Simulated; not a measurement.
# C₄H₈Si: single points with varied inputs

How do the results and run time of C₄H₈Si respond when the settings are drawn wide?

Method: the settings change from run to run; program: unnamed code, Gaussian basis.

## 1. The relaxed structure

The structure was relaxed beforehand with PBE0-D4 in a triple-zeta def2 set.

SMILES `C#CC(C)[SiH3]`, 13 atoms, charge 0, spin multiplicity 1.

Atoms are counted from 1 here; the program's logs count them from 0.

Bond lengths: C1–C2 1.202 Å, C1–H6 1.064 Å, C2–C3 1.448 Å, C3–C4 1.533 Å, C3–Si5 1.898 Å, C3–H7 1.097 Å, C4–H8 1.092 Å, C4–H9 1.092 Å, C4–H10 1.092 Å, Si5–H11 1.485 Å, Si5–H12 1.484 Å, Si5–H13 1.489 Å. Angles: C2–C1–H6 179.4°, C1–C2–C3 177.7°, C2–C3–C4 112.6°, C2–C3–Si5 108.3°, C2–C3–H7 108.6°, C4–C3–Si5 111.5°, C4–C3–H7 109.3°, Si5–C3–H7 106.4°, C3–C4–H8 110.8°, C3–C4–H9 110.7°, C3–C4–H10 110.9°, H8–C4–H9 108.4°, H8–C4–H10 107.8°, H9–C4–H10 108.3°, C3–Si5–H11 109.2°, C3–Si5–H12 110.3°, C3–Si5–H13 108.9°, H11–Si5–H12 109.9° and more.

## 2. PBEsol/cc-pVTZ-DK

This run has a grid of angular degree 23, D3(BJ) dispersion.

Input file in.yaml:

```yaml
crystal:
  periodic: [false, false, false]
  atoms:
    - {symbol: C, position_ang: [-1.683017, 1.916073, 0.008250]}
    - {symbol: C, position_ang: [-0.733121, 1.189051, -0.111306]}
    - {symbol: C, position_ang: [0.378185, 0.269447, -0.238668]}
    - {symbol: C, position_ang: [1.147352, 0.089447, 1.074985]}
    - {symbol: Si, position_ang: [-0.289544, -1.384443, -0.887849]}
    - {symbol: H, position_ang: [-2.517654, 2.568176, 0.109070]}
    - {symbol: H, position_ang: [1.061009, 0.650584, -1.008655]}
    - {symbol: H, position_ang: [1.541148, 1.044919, 1.427720]}
    - {symbol: H, position_ang: [1.984614, -0.598970, 0.940376]}
    - {symbol: H, position_ang: [0.496578, -0.311665, 1.854616]}
    - {symbol: H, position_ang: [-1.228338, -1.958235, 0.109813]}
    - {symbol: H, position_ang: [-0.987123, -1.186015, -2.182858]}
    - {symbol: H, position_ang: [0.850310, -2.322969, -1.080794]}
basis:
  gaussian: {orbitals: cc-pVTZ-DK, final_grid: {core_spheres: 8, valence_spheres: 7, degree: 23}}
hamiltonian: {xc: {name: PBEsol}, dispersion: d3bj}
output: {forces: true}
```

Launch:

```sh
dft run in.yaml --threads 4 --pin off --events-out ev --progress --plain --max-ram 10444MiB
```

Standard output, cut to the lines that bear on the results:

```text
Functional definition: PBEsol
  name "PBEsol"
  cite "Perdew et al., Phys. Rev. Lett. 100, 136406 (2008) doi:10.1103/PhysRevLett.100.136406"
  cite "Perdew, Burke & Ernzerhof, Phys. Rev. Lett. 77, 3865 (1996) doi:10.1103/PhysRevLett.77.3865"
  parent pbesol
[...]
1409 factors; their error is unknown
[...]
mean field -12130.18682371 eV, -445.7761436354 hartree, gradient 6.2e-5 eV, S^2 0.000000; 0 other end points of the search recorded, 0 dependent functions left out
[...]
reference -12130.18686471 eV, -445.7761451420 hartree; 23, 23 occupied and 243, 243 virtual orbitals, 1409 factors
Total energy: -12130.30611729 eV, -445.7805275936 hartree
Relativity: scalar
Atom 0 at    -1.683017     1.916073     0.008250 Å, force    -0.575612     0.432554     0.072092 eV/Å
Atom 1 at    -0.733121     1.189051    -0.111306 Å, force     0.837266    -0.691303    -0.125640 eV/Å
Atom 2 at     0.378185     0.269447    -0.238668 Å, force    -0.188346     0.130439     0.229387 eV/Å
Atom 3 at     1.147352     0.089447     1.074985 Å, force    -0.110676    -0.002597    -0.208013 eV/Å
Atom 4 at    -0.289544    -1.384443    -0.887849 Å, force     0.030799     0.081220     0.026150 eV/Å
Atom 5 at    -2.517654     2.568176     0.109070 Å, force    -0.263295     0.209947     0.033472 eV/Å
Atom 6 at     1.061009     0.650584    -1.008655 Å, force     0.198549     0.090567    -0.228036 eV/Å
Atom 7 at     1.541148     1.044919     1.427720 Å, force     0.109836     0.270377     0.100143 eV/Å
Atom 8 at     1.984614    -0.598970     0.940376 Å, force     0.232200    -0.194637    -0.039750 eV/Å
Atom 9 at     0.496578    -0.311665     1.854616 Å, force    -0.185959    -0.114001     0.213656 eV/Å
Atom 10 at    -1.228338    -1.958235     0.109813 Å, force    -0.151915    -0.087370     0.168149 eV/Å
Atom 11 at    -0.987123    -1.186015    -2.182858 Å, force    -0.117237     0.032463    -0.210786 eV/Å
Atom 12 at     0.850310    -2.322969    -1.080794 Å, force     0.184389    -0.157659    -0.030825 eV/Å
Dipole moment:     0.156495    -0.002024     0.039658 e Å
```

It took 2.2 s on 4 threads of Arm Neoverse V1, shared host; peak memory 0.35 GiB.

Largest force 1.093 eV/Å, dipole 0.78 D.

## 3. wB97X/6-31G*

This run has multiplicity 3, coordinates scaled by 0.96, a grid of angular degree 11.

Input file in.yaml:

```yaml
crystal:
  periodic: [false, false, false]
  atoms:
    - {symbol: C, position_ang: [-1.615697, 1.839430, 0.007920]}
    - {symbol: C, position_ang: [-0.703796, 1.141489, -0.106853]}
    - {symbol: C, position_ang: [0.363057, 0.258670, -0.229122]}
    - {symbol: C, position_ang: [1.101458, 0.085869, 1.031985]}
    - {symbol: Si, position_ang: [-0.277963, -1.329065, -0.852335]}
    - {symbol: H, position_ang: [-2.416948, 2.465449, 0.104707]}
    - {symbol: H, position_ang: [1.018569, 0.624560, -0.968309]}
    - {symbol: H, position_ang: [1.479502, 1.003122, 1.370611]}
    - {symbol: H, position_ang: [1.905230, -0.575011, 0.902761]}
    - {symbol: H, position_ang: [0.476715, -0.299198, 1.780432]}
    - {symbol: H, position_ang: [-1.179204, -1.879906, 0.105420]}
    - {symbol: H, position_ang: [-0.947638, -1.138574, -2.095543]}
    - {symbol: H, position_ang: [0.816298, -2.230050, -1.037562]}
basis:
  gaussian: {orbitals: "6-31G*", final_grid: {core_spheres: 5, valence_spheres: 4, degree: 11}}
magnetization: {spin_polarized: true, initial_magnetization: 2}
hamiltonian: {xc: {name: wB97X}}
output: {forces: true}
```

Launched as before.

Standard output, cut to the lines that bear on the results:

```text
Functional definition: wB97X
  name "wB97X"
  cite "Chai & Head-Gordon, J. Chem. Phys. 128, 084106 (2008) doi:10.1063/1.2834918"
  cite "Becke, J. Chem. Phys. 107, 8554 (1997) doi:10.1063/1.475007"
[...]
  # The coefficients of nought are those of the uniform gas.
[...]
      + exact_x_lr(omega)
[...]
      + integral(e_c_pw_opposite_spin*poly(b97_u_opposite, 1, cos1, cos2, cos3, cos4))
996 factors; integrals over basis functions are off by at most 6.7e-4 eV
278 factors; integrals over basis functions are off by at most 5.4e-6 eV
[...]
mean field -12145.07740325 eV, -446.3233623404 hartree, gradient 4.1e-6 eV, S^2 2.007175; 4 other end points of the search recorded, 0 dependent functions left out
[...]
reference -12145.07737187 eV, -446.3233611872 hartree; 24, 22 occupied and 71, 73 virtual orbitals, 996 factors
Total energy: -12145.07737187 eV, -446.3233611872 hartree
[...]
Atom 3 at     1.101458     0.085869     1.031985 Å, force     0.183236    -0.180131     0.048782 eV/Å
Atom 4 at    -0.277963    -1.329065    -0.852335 Å, force    -0.102318    -0.708367    -0.317603 eV/Å
Atom 5 at    -2.416948     2.465449     0.104707 Å, force    -1.584027     1.253393     0.166569 eV/Å
Atom 6 at     1.018569     0.624560    -0.968309 Å, force     1.122844     0.533743    -1.492571 eV/Å
Atom 7 at     1.479502     1.003122     1.370611 Å, force     0.673160     1.667922     0.650385 eV/Å
Atom 8 at     1.905230    -0.575011     0.902761 Å, force     1.485600    -1.260788    -0.040413 eV/Å
Atom 9 at     0.476715    -0.299198     1.780432 Å, force    -1.035335    -0.707130     1.460322 eV/Å
Atom 10 at    -1.179204    -1.879906     0.105420 Å, force    -0.846753    -0.501041     0.903462 eV/Å
Atom 11 at    -0.947638    -1.138574    -2.095543 Å, force    -0.605762     0.176963    -1.185706 eV/Å
Atom 12 at     0.816298    -2.230050    -1.037562 Å, force     0.981868    -1.149665    -0.298327 eV/Å
Dipole moment:     0.096286     0.107903     0.042891 e Å
```

Wall time 5.5 s (4 threads of Arm Neoverse V1, shared host); peak memory 0.29 GiB.

Largest force 17.419 eV/Å, dipole 0.72 D, ⟨S²⟩ 2.007.

## 4. HF/def2-TZVP

Options: relativity set to scalar.

Input file in.yaml:

```yaml
crystal:
  periodic: [false, false, false]
  atoms:
    - {symbol: C, position_ang: [-1.683017, 1.916073, 0.008250]}
    - {symbol: C, position_ang: [-0.733121, 1.189051, -0.111306]}
    - {symbol: C, position_ang: [0.378185, 0.269447, -0.238668]}
    - {symbol: C, position_ang: [1.147352, 0.089447, 1.074985]}
    - {symbol: Si, position_ang: [-0.289544, -1.384443, -0.887849]}
    - {symbol: H, position_ang: [-2.517654, 2.568176, 0.109070]}
    - {symbol: H, position_ang: [1.061009, 0.650584, -1.008655]}
    - {symbol: H, position_ang: [1.541148, 1.044919, 1.427720]}
    - {symbol: H, position_ang: [1.984614, -0.598970, 0.940376]}
    - {symbol: H, position_ang: [0.496578, -0.311665, 1.854616]}
    - {symbol: H, position_ang: [-1.228338, -1.958235, 0.109813]}
    - {symbol: H, position_ang: [-0.987123, -1.186015, -2.182858]}
    - {symbol: H, position_ang: [0.850310, -2.322969, -1.080794]}
basis:
  gaussian: {orbitals: def2-TZVP}
hamiltonian: {xc: {name: HF}, pseudopotentials: {relativity: scalar}}
```

Launched as before.

Standard output:

```text
Functional definition: HF
  name "HF"
  cite "Fock, Z. Phys. 61, 126 (1930) doi:10.1007/BF01340294"
  parent pbe
  exchange = exact_x
  correlation = 0
1592 factors; their error is unknown
mean field evaluation 1: about -12123.1636 eV, gradient 3.4e1 eV
mean field evaluation 2: about -12126.3489 eV, gradient 1.2e1 eV
mean field evaluation 4: about -12126.8270 eV, gradient 1.8e0 eV
mean field evaluation 8: about -12126.8354 eV, gradient 6.4e-2 eV
mean field -12127.05158570 eV, -445.6609257638 hartree, gradient 3.4e-5 eV, S^2 0.000000; 0 other end points of the search recorded, 0 dependent functions left out
reference -12127.05158570 eV, -445.6609257638 hartree; 23, 23 occupied and 186, 186 virtual orbitals, 1592 factors
Total energy: -12127.05158570 eV, -445.6609257638 hartree
Relativity: scalar
```

Wall time 1.1 s (4 threads of Arm Neoverse V1, shared host); peak memory 0.39 GiB.

## 5. B2PLYP/def2-TZVPP

This run has charge +1, multiplicity 2, atoms shaken by 0.15 Å, relativity set to scalar, the search for lower states set to full.

Input file in.yaml:

```yaml
crystal:
  periodic: [false, false, false]
  atoms:
    - {symbol: C, position_ang: [-1.414161, 2.009974, 0.011248]}
    - {symbol: C, position_ang: [-1.000737, 1.094129, -0.112608]}
    - {symbol: C, position_ang: [0.264157, 0.031399, -0.276498]}
    - {symbol: C, position_ang: [1.013351, 0.082730, 1.044188]}
    - {symbol: Si, position_ang: [-0.288668, -1.262539, -1.012697]}
    - {symbol: H, position_ang: [-2.536432, 2.228693, 0.438305]}
    - {symbol: H, position_ang: [1.169092, 0.509357, -1.006379]}
    - {symbol: H, position_ang: [1.595045, 1.027336, 1.611758]}
    - {symbol: H, position_ang: [2.112212, -0.644889, 1.206748]}
    - {symbol: H, position_ang: [0.460997, -0.183965, 1.638340]}
    - {symbol: H, position_ang: [-1.444735, -2.075773, 0.031089]}
    - {symbol: H, position_ang: [-0.859778, -1.132732, -2.007971]}
    - {symbol: H, position_ang: [0.875775, -2.575982, -0.852156]}
basis:
  gaussian: {orbitals: def2-TZVPP}
total_charge: 1
magnetization: {spin_polarized: true, initial_magnetization: 1}
hamiltonian: {xc: {name: B2PLYP}, pseudopotentials: {relativity: scalar}}
scf: {lower_state_search: full}
output: {forces: true}
```

Launched as before.

Standard output, cut to the lines that bear on the results:

```text
Functional definition: B2PLYP
  name "B2PLYP"
  cite "Grimme, J. Chem. Phys. 124, 034108 (2006) doi:10.1063/1.2148954"
  cite "Becke, Phys. Rev. A 38, 3098 (1988) doi:10.1103/PhysRevA.38.3098"
  cite "Lee, Yang & Parr, Phys. Rev. B 37, 785 (1988) doi:10.1103/PhysRevB.37.785"
[...]
1612 factors; integrals over basis functions are off by at most 1.2e-3 eV
[...]
mean field -12136.00307431 eV, -445.9898869026 hartree, gradient 4.7e-6 eV, S^2 0.779067; 8 other end points of the search recorded, 0 dependent functions left out
9 core orbitals not correlated: weight in the atoms' cores, before any rotation towards them, 1.000 or more for the frozen orbitals, at most 0.000 for the correlated occupied ones
reference -12136.00326509 eV, -445.9898939136 hartree; 14, 13 occupied and 255, 256 virtual orbitals, 1612 factors
second order -25.27265743 eV of doubles, -0.00000000 eV of singles
[...]
Atom 3 at     1.013351     0.082730     1.044188 Å, force    14.883024     3.986889    -7.123286 eV/Å
Atom 4 at    -0.288668    -1.262539    -1.012697 Å, force     4.355987    -9.497114     7.269178 eV/Å
Atom 5 at    -2.536432     2.228693     0.438305 Å, force     3.461939     1.157739    -1.387793 eV/Å
Atom 6 at     1.169092     0.509357    -1.006379 Å, force    -2.621008    -0.802696     0.869884 eV/Å
Atom 7 at     1.595045     1.027336     1.611758 Å, force    -2.136995    -1.521404    -2.617017 eV/Å
Atom 8 at     2.112212    -0.644889     1.206748 Å, force    -3.571116     1.480739    -1.218557 eV/Å
Atom 9 at     0.460997    -0.183965     1.638340 Å, force   -10.153642    -5.196071    11.635089 eV/Å
Atom 10 at    -1.444735    -2.075773     0.031089 Å, force     0.805120    -0.050847    -0.366199 eV/Å
Atom 11 at    -0.859778    -1.132732    -2.007971 Å, force    -6.134006     1.232741   -10.845486 eV/Å
Atom 12 at     0.875775    -2.575982    -0.852156 Å, force    -1.727724     1.131219    -0.099053 eV/Å
Dipole moment:     0.009219    -0.844342    -0.202159 e Å
```

Run time: 71 s. Hardware: 4 threads of Arm Neoverse V1, shared host; peak memory 1.4 GiB.

Largest force 41.431 eV/Å, ⟨S²⟩ 0.779.

## 6. PBE0/def2-mTZVP

This run has D4 dispersion.

Input file in.yaml:

```yaml
crystal:
  periodic: [false, false, false]
  atoms:
    - {symbol: C, position_ang: [-1.683017, 1.916073, 0.008250]}
    - {symbol: C, position_ang: [-0.733121, 1.189051, -0.111306]}
    - {symbol: C, position_ang: [0.378185, 0.269447, -0.238668]}
    - {symbol: C, position_ang: [1.147352, 0.089447, 1.074985]}
    - {symbol: Si, position_ang: [-0.289544, -1.384443, -0.887849]}
    - {symbol: H, position_ang: [-2.517654, 2.568176, 0.109070]}
    - {symbol: H, position_ang: [1.061009, 0.650584, -1.008655]}
    - {symbol: H, position_ang: [1.541148, 1.044919, 1.427720]}
    - {symbol: H, position_ang: [1.984614, -0.598970, 0.940376]}
    - {symbol: H, position_ang: [0.496578, -0.311665, 1.854616]}
    - {symbol: H, position_ang: [-1.228338, -1.958235, 0.109813]}
    - {symbol: H, position_ang: [-0.987123, -1.186015, -2.182858]}
    - {symbol: H, position_ang: [0.850310, -2.322969, -1.080794]}
basis:
  gaussian: {orbitals: def2-mTZVP}
hamiltonian: {xc: {name: PBE0}, dispersion: d4}
output: {forces: true}
```

Same command.

Standard output, cut to the lines that bear on the results:

```text
Functional definition: PBE0
  name "PBE0"
  cite "Adamo & Barone, J. Chem. Phys. 110, 6158 (1999) doi:10.1063/1.478522"
  cite "Perdew, Burke & Ernzerhof, Phys. Rev. Lett. 77, 3865 (1996) doi:10.1103/PhysRevLett.77.3865"
  parent pbe
[...]
1177 factors; integrals over basis functions are off by at most 1.1e-3 eV
[...]
mean field -12146.50651569 eV, -446.3758812538 hartree, gradient 8.7e-6 eV, S^2 0.000000; 0 other end points of the search recorded, 0 dependent functions left out
[...]
reference -12146.50655140 eV, -446.3758825663 hartree; 23, 23 occupied and 99, 99 virtual orbitals, 1177 factors
Total energy: -12146.74357872 eV, -446.3845931593 hartree
Atom 0 at    -1.683017     1.916073     0.008250 Å, force    -0.022237     0.026127     0.008469 eV/Å
Atom 1 at    -0.733121     1.189051    -0.111306 Å, force     0.035104    -0.021638    -0.003436 eV/Å
[...]
Atom 3 at     1.147352     0.089447     1.074985 Å, force    -0.026935     0.008377    -0.030454 eV/Å
Atom 4 at    -0.289544    -1.384443    -0.887849 Å, force    -0.017591    -0.044240     0.000537 eV/Å
Atom 5 at    -2.517654     2.568176     0.109070 Å, force    -0.015288     0.015155     0.001821 eV/Å
Atom 6 at     1.061009     0.650584    -1.008655 Å, force     0.011862     0.019748     0.024656 eV/Å
Atom 7 at     1.541148     1.044919     1.427720 Å, force     0.006157    -0.010401     0.005106 eV/Å
Atom 8 at     1.984614    -0.598970     0.940376 Å, force     0.005085     0.008075     0.010990 eV/Å
Atom 9 at     0.496578    -0.311665     1.854616 Å, force     0.013871     0.000689     0.002204 eV/Å
Atom 10 at    -1.228338    -1.958235     0.109813 Å, force    -0.018488    -0.020923     0.010877 eV/Å
Atom 11 at    -0.987123    -1.186015    -2.182858 Å, force    -0.012517    -0.008966    -0.025315 eV/Å
Atom 12 at     0.850310    -2.322969    -1.080794 Å, force     0.015553    -0.025872    -0.009387 eV/Å
Dipole moment:     0.146024    -0.013577     0.030571 e Å
```

It took 1.9 s on 4 threads of Arm Neoverse V1, shared host; peak memory 0.25 GiB.

Largest force 0.060 eV/Å, dipole 0.72 D.

## 7. B2PLYP/def2-TZVP

This run has coordinates scaled by 1.12, density fitting with def2-universal-jkfit, finite nuclei, the search for lower states set to full.

Input file in.yaml:

```yaml
crystal:
  periodic: [false, false, false]
  atoms:
    - {symbol: C, position_ang: [-1.884979, 2.146001, 0.009240]}
    - {symbol: C, position_ang: [-0.821095, 1.331737, -0.124662]}
    - {symbol: C, position_ang: [0.423567, 0.301781, -0.267308]}
    - {symbol: C, position_ang: [1.285034, 0.100181, 1.203983]}
    - {symbol: Si, position_ang: [-0.324290, -1.550576, -0.994391]}
    - {symbol: H, position_ang: [-2.819773, 2.876357, 0.122158]}
    - {symbol: H, position_ang: [1.188330, 0.728654, -1.129694]}
    - {symbol: H, position_ang: [1.726086, 1.170309, 1.599046]}
    - {symbol: H, position_ang: [2.222768, -0.670847, 1.053221]}
    - {symbol: H, position_ang: [0.556167, -0.349064, 2.077170]}
    - {symbol: H, position_ang: [-1.375738, -2.193223, 0.122991]}
    - {symbol: H, position_ang: [-1.105577, -1.328337, -2.444801]}
    - {symbol: H, position_ang: [0.952348, -2.601725, -1.210489]}
basis:
  gaussian: {orbitals: def2-TZVP, fitting: {mean_field: def2-universal-jkfit}, nuclear_model: gaussian}
hamiltonian: {xc: {name: B2PLYP}}
scf: {lower_state_search: full}
output: {forces: true}
```

The command is unchanged.

Standard output, cut to the lines that bear on the results:

```text
Functional definition: B2PLYP
  name "B2PLYP"
  cite "Grimme, J. Chem. Phys. 124, 034108 (2006) doi:10.1063/1.2148954"
  cite "Becke, Phys. Rev. A 38, 3098 (1988) doi:10.1103/PhysRevA.38.3098"
  cite "Lee, Yang & Parr, Phys. Rev. B 37, 785 (1988) doi:10.1103/PhysRevB.37.785"
[...]
572 factors; integrals over basis functions are off by at most 7.8e-1 eV
[...]
mean field -12137.34754503 eV, -446.0392952903 hartree, gradient 4.5e-6 eV, S^2 0.000000; 0 other end points of the search recorded, 0 dependent functions left out
9 core orbitals not correlated: weight in the atoms' cores, before any rotation towards them, 1.000 or more for the frozen orbitals, at most 0.000 for the correlated occupied ones
reference -12137.34775528 eV, -446.0393030168 hartree; 14, 14 occupied and 186, 186 virtual orbitals, 572 factors
second order -27.08219444 eV of doubles, -0.00000000 eV of singles
[...]
Atom 3 at     1.285034     0.100181     1.203983 Å, force     0.040760     0.069827     0.399860 eV/Å
Atom 4 at    -0.324290    -1.550576    -0.994391 Å, force    -0.001174     0.078653     0.161588 eV/Å
Atom 5 at    -2.819773     2.876357     0.122158 Å, force     2.825980    -2.191591    -0.350055 eV/Å
Atom 6 at     1.188330     0.728654    -1.129694 Å, force    -2.001708    -0.985805     2.290400 eV/Å
Atom 7 at     1.726086     1.170309     1.599046 Å, force    -1.197815    -2.749146    -1.132190 eV/Å
Atom 8 at     2.222768    -0.670847     1.053221 Å, force    -2.484178     1.996604     0.235754 eV/Å
Atom 9 at     0.556167    -0.349064     2.077170 Å, force     1.817978     1.175646    -2.372023 eV/Å
Atom 10 at    -1.375738    -2.193223     0.122991 Å, force     1.498945     0.926967    -1.591468 eV/Å
Atom 11 at    -1.105577    -1.328337    -2.444801 Å, force     1.126851    -0.283766     2.075658 eV/Å
Atom 12 at     0.952348    -2.601725    -1.210489 Å, force    -1.777507     1.506975     0.307977 eV/Å
Dipole moment:     0.134588    -0.043709     0.035491 e Å
```

Wall time 8.5 s (4 threads of Arm Neoverse V1, shared host); peak memory 0.55 GiB.

Largest force 5.669 eV/Å, dipole 0.70 D.

(Continued in part 2 of 2.)
